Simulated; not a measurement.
**Molecular dynamics of GdTiClO₃**

Input file:

```yaml
accuracy: low
crystal:
  lattice:
    - [5.11514, -2.052803, 0.0]
    - [5.11514, 2.052803, 0.0]
    - [-3.022153, 0.0, 10.031749]
  atoms:
    - { symbol: Gd, position: [0.76743456, 0.67895413, 0.22327042] }
    - { symbol: Gd, position: [0.32055921, 0.21329025, 0.79508942] }
    - { symbol: Ti, position: [0.12437851, 0.14786036, 0.44295822] }
    - { symbol: Ti, position: [0.89917794, 0.89909987, 0.60447202] }
    - { symbol: Cl, position: [0.34612663, 0.27779538, 0.0464911] }
    - { symbol: Cl, position: [0.69617385, 0.48551561, 0.9479514] }
    - { symbol: O, position: [0.12871725, 0.15725733, 0.22365679] }
    - { symbol: O, position: [0.93901365, 0.74504966, 0.74181537] }
    - { symbol: O, position: [0.36000875, 0.28951962, 0.59145768] }
    - { symbol: O, position: [0.64966216, 0.7417346, 0.41242721] }
    - { symbol: O, position: [0.05048369, 0.13813153, 0.65010781] }
    - { symbol: O, position: [0.87577446, 1.05305753, 0.38733198] }
basis:
  ecutwfc: 420.0
kpoints:
  mp_grid: { grid: [3, 3, 1] }
hamiltonian:
  xc: pbe
  dispersion: d3bj
scf:
  occupations: { method: fermi_dirac, width: 0.36 }
  lower_state_search: "off"
md:
  timestep: 0.75
  n_steps: 80
  ensemble: nvt_langevin
  temperature: 3360.0
  initial_velocities: maxwell_boltzmann
  seed: 207831
  friction: 0.02
  temperature_schedule:
    - { n_steps: 60, end_temperature: 300.0 }
    - { n_steps: 20, end_temperature: 300.0 }
```

Launched with:

```bash
$ dft run input.yaml --threads 1 --pin off --max-ram 3072MiB --backend cpu --events-out ev --progress --plain --runs-dir out
```

It goes on from the last frame of an earlier run, with new velocities.

Output, in part (step lines):

```
md step     0: t =     0.00 fs  T =  3080.0 K (target 3360.0 K)  F+E_penalty+E_count = -29236.51280257 eV  E_kin = 4.777450 eV  (15 SCF iters)
[... lines left out ...]
```

The steps, from the saved trajectory:

```csv
time (fs),T (K),potential energy less start (eV)
0.0,3080,0.000
1.5,2823,0.057
3.0,2428,0.059
4.5,2442,0.043
6.0,2463,-0.036
7.5,2868,-0.167
9.0,3118,-0.356
10.5,3360,-0.537
12.0,3464,-0.750
13.5,3433,-0.931
15.0,3287,-1.056
16.5,3397,-1.166
18.0,3403,-1.247
19.5,3303,-1.274
21.0,3442,-1.250
22.5,3255,-1.191
24.0,2899,-1.112
25.5,2635,-0.998
27.0,2524,-0.869
28.5,2349,-0.753
30.0,2248,-0.652
31.5,2095,-0.598
33.0,1944,-0.552
34.5,1717,-0.516
36.0,1615,-0.522
37.5,1483,-0.541
39.0,1370,-0.597
40.5,1469,-0.670
42.0,1367,-0.733
43.5,1369,-0.806
45.0,1382,-0.898
46.5,1437,-1.010
48.0,1425,-1.124
49.5,1454,-1.236
51.0,1399,-1.339
52.5,1500,-1.436
54.0,1494,-1.523
55.5,1452,-1.582
57.0,1363,-1.614
58.5,1278,-1.617
60.0,1251,-1.596
```

All steps were run. The schedule's set-point averaged 561 K over the second half and the system 1523 K, so it lags behind the ramp. A run of 0.06 ps of so small a system gives no equilibrium averages. Spin polarisation was left off. Limits of this set-up: coarse k mesh, magnetic elements without spin, low accuracy level.

Mean squared displacements from the first frame to the last, about the centre of mass: Gd 0.10 Å², Ti 0.16 Å², Cl 0.35 Å², O 0.46 Å².

Last frame:

```xyz
12
Lattice="5.1151 -2.0528 0.0000 5.1151 2.0528 0.0000 -3.0222 0.0000 10.0317" Properties=species:S:1:pos:R:3
Gd 6.663 0.205 2.077
Gd 0.457 -0.104 8.145
Ti -0.245 -0.188 4.435
Ti 7.322 -0.115 5.713
Cl 3.068 -0.349 0.770
Cl 2.753 -0.992 9.445
O 1.067 0.139 2.962
O 6.328 -0.011 7.294
O 2.197 0.067 5.966
O 5.547 0.155 4.815
O -1.008 0.197 6.125
O 8.411 -0.376 3.577
```

The run took 10 min on 1 CPU thread of a shared host.
